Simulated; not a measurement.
# YAl2Pd5: further runs on the relaxed cell, part 2 of 2

This session takes YAl2Pd5 and sets out to compute bands, density of states and charges and compare with the cell as listed.

DFT r2SCAN, scalar-relativistic, plane waves, PAW. Earlier steps stand in the parts before.

**3. Back to the database's cell**

File input.yaml:

```yaml
crystal:
  lattice:
    - [-2.0554385, 2.0554385, 7.44508405]
    - [2.0554385, -2.0554385, 7.44508405]
    - [2.0554385, 2.0554385, -7.44508405]
  atoms:
    - { symbol: "Y", position: [0.0, 0.0, 0.0] }
    - { symbol: Al, position: [0.74668546, 0.74668546, 0.0] }
    - { symbol: Al, position: [0.25331454, 0.25331454, 0.0] }
    - { symbol: Pd, position: [0.5, 0.5, 0.0] }
    - { symbol: Pd, position: [0.85517617, 0.35517617, 0.5] }
    - { symbol: Pd, position: [0.35517617, 0.85517617, 0.5] }
    - { symbol: Pd, position: [0.14482383, 0.64482383, 0.5] }
    - { symbol: Pd, position: [0.64482383, 0.14482383, 0.5] }
basis:
  ecutwfc: 500
kpoints:
  mp_grid: { grid: [12, 12, 12] }
hamiltonian:
  xc: r2scan
scf:
  occupations: { method: gaussian, width: 0.1 }
output:
  forces: true
  stress: true
  eigenvalues: true
  populations: true
```

Launch:

```sh
$ dft run input.yaml --threads 2 --pin off --max-ram 5120MiB --backend cpu --events-out ev --progress --plain --runs-dir out
```

Output (excerpt; [...] marks lines left out):

```text
Warning: RAYON_NUM_THREADS=2 ignored (pool sized by the plan → 2); use --threads N
[...]
Pseudopotentials: kind: paw
Pseudopotential: Y, paw, valence charge 11, recommended cutoff 500 eV (meta_gga), Y.paw
Pseudopotential: Al, paw, valence charge 3, recommended cutoff 500 eV (meta_gga), Al.paw
Pseudopotential: Pd, paw, valence charge 18, recommended cutoff 500 eV (meta_gga), Pd.paw
Functional definition: r2SCAN
[...]
Crystal: 8 atoms, lattice volume = 125.817 Å³
Basis set: ecut = 500 eV, 3187 PW (Γ), FFT grids on a1+a3, a2+a3, a3, exchange–correlation on 120×120×240 points (64 copies of the dense FFT grid, shifted against one another)
Bands: 65, of which v1, the nominal top of the filled ones, is band 54 counted from 1 (53 counted from 0)
Symmetry: 16 space group operations
Space group: I4/mmm (ITA 139), of the structure as read, at distance tolerance 5.0e-5 Å
k-points: 163 of 1728
[...]
  atom   1  Y      0.00000000     0.00000000     0.00000000
  atom   2  Al    -0.00000000    -0.00000000     0.00230619
  atom   3  Al     0.00000000    -0.00000000    -0.00230619
  atom   4  Pd    -0.00000000     0.00000000     0.00000000
  atom   5  Pd    -0.00000000    -0.00000000     0.00145837
  atom   6  Pd    -0.00000000     0.00000000     0.00145837
  atom   7  Pd     0.00000000    -0.00000000    -0.00145837
  atom   8  Pd    -0.00000000     0.00000000    -0.00145837
[...]
--- Stress (GPa, compression-positive) ---
       -0.153743       0.000000       0.000000
        0.000000      -0.153743       0.000000
        0.000000       0.000000      -0.263997
  P = ⅓ Tr σ = -0.1905 GPa (-1.905 kbar)
--- Band table (eV; the first three rows and the last of 163) ---
[...]
--- Löwdin populations: 8 sites ---
  site symbol       q [e]
     0      Y     11.5496
     1     Al      3.7054
     2     Al      3.7054
     3     Pd     17.3978
     4     Pd     17.3829
     5     Pd     17.3829
     6     Pd     17.3829
     7     Pd     17.3829
  spilling = 0.010375 (of n_electrons = 107.000000)
```

Run time: 97 s. Hardware: 2 threads of Arm Neoverse V2, shared host; peak memory 1.4 GiB.

Site by site:

```csv
atom,Löwdin electrons
Y1,11.55
Al2,3.71
Al3,3.71
Pd4,17.40
Pd5,17.38
Pd6,17.38
Pd7,17.38
Pd8,17.38
```

The Löwdin counts miss 1.11 of the 107 electrons, which the atomic orbitals do not span, so they are no charges.

**4. The listed cell with its atoms relaxed**

Changes to input.yaml since step 3:

```diff
@@ -26,2 +26,5 @@
   eigenvalues: true
-  populations: true
+relax:
+  adjacent_minimum: "off"
+  f_tol: 0.01
+  max_steps: 40
```

Launch:

```sh
$ dft run input.yaml --threads 2 --pin off --max-ram 5120MiB --backend cpu --events-out ev --progress --plain --runs-dir out
```

Output (excerpt; [...] marks lines left out):

```text
[...]
SCF converged after 2 iterations
Free energy (F): -39876.989420 eV
[...]
E sigma→0 (E₀):  -39876.985104 eV
Entropy (-TS):   -0.008631 eV (-1.079 meV/atom)
Fermi energy:    16.525103 eV
[...]
--- Forces (eV/Å), atoms counted from 1 ---
  atom   1  Y      0.00000000     0.00000000     0.00000000
  atom   2  Al     0.00000000     0.00000000     0.00230129
  atom   3  Al     0.00000000     0.00000000    -0.00230129
  atom   4  Pd     0.00000000     0.00000000     0.00000000
  atom   5  Pd     0.00000000     0.00000000     0.00146486
  atom   6  Pd     0.00000000     0.00000000     0.00146486
  atom   7  Pd     0.00000000     0.00000000    -0.00146486
  atom   8  Pd     0.00000000     0.00000000    -0.00146486
[...]
--- Stress (GPa, compression-positive) ---
       -0.153545       0.000000       0.000000
        0.000000      -0.153545       0.000000
        0.000000       0.000000      -0.263829
  P = ⅓ Tr σ = -0.1903 GPa (-1.903 kbar)
--- Band table (eV; the first three rows and the last of 163) ---
[...]
--- Relaxed structure (2 steps of the walk, 2 accepted, 0 SCFs on fresh bases) ---
  F+E_penalty+E_count = -39876.98941972 eV   max|allowed force component| = 2.298e-3 eV/Å
  atoms:
    - { symbol: Y, position: [0.0, 0.0, 0.0] }
    - { symbol: Al, position: [0.74668546, 0.74668546, 0.0] }
    - { symbol: Al, position: [0.25331454, 0.25331454, 0.0] }
    - { symbol: Pd, position: [0.5, 0.5, 0.0] }
    - { symbol: Pd, position: [0.85517617, 0.35517617, 0.5] }
    - { symbol: Pd, position: [0.35517617, 0.85517617, 0.5] }
    - { symbol: Pd, position: [0.14482383, 0.64482383, 0.5] }
    - { symbol: Pd, position: [0.64482383, 0.14482383, 0.5] }
```

It took 2.9 min on 2 threads of Arm Neoverse V2, shared host; peak memory 1.4 GiB.

**5. Summary of results**

What follows sums up all 2 parts.

| quantity | value |
| --- | --- |
| gap | none (metal) |
| states at the Fermi level | 1.81 per eV per cell |
| Bader charges | Y +1.75, Al +1.95, Pd -1.25 to -0.65 e |
| listed cell | 0.0 meV/atom above the relaxed cell, -0.2 GPa, gap none (metal) |
| listed cell, atoms relaxed | 0.0 meV/atom above the relaxed cell, -0.2 GPa, gap none (metal) |

In words: It comes out metallic. Of the projected weight within 0.25 eV of the Fermi level, the largest part is Pd 4d (41 %) and Al 3p (33 %). The projections leave out shells that the potentials don't hold, such as empty d states. Charge transfer between the atoms is strong (Bader charges up to 1.9 e). The listed cell costs 0.0 meV/atom and carries a pressure of -0.2 GPa at this level.
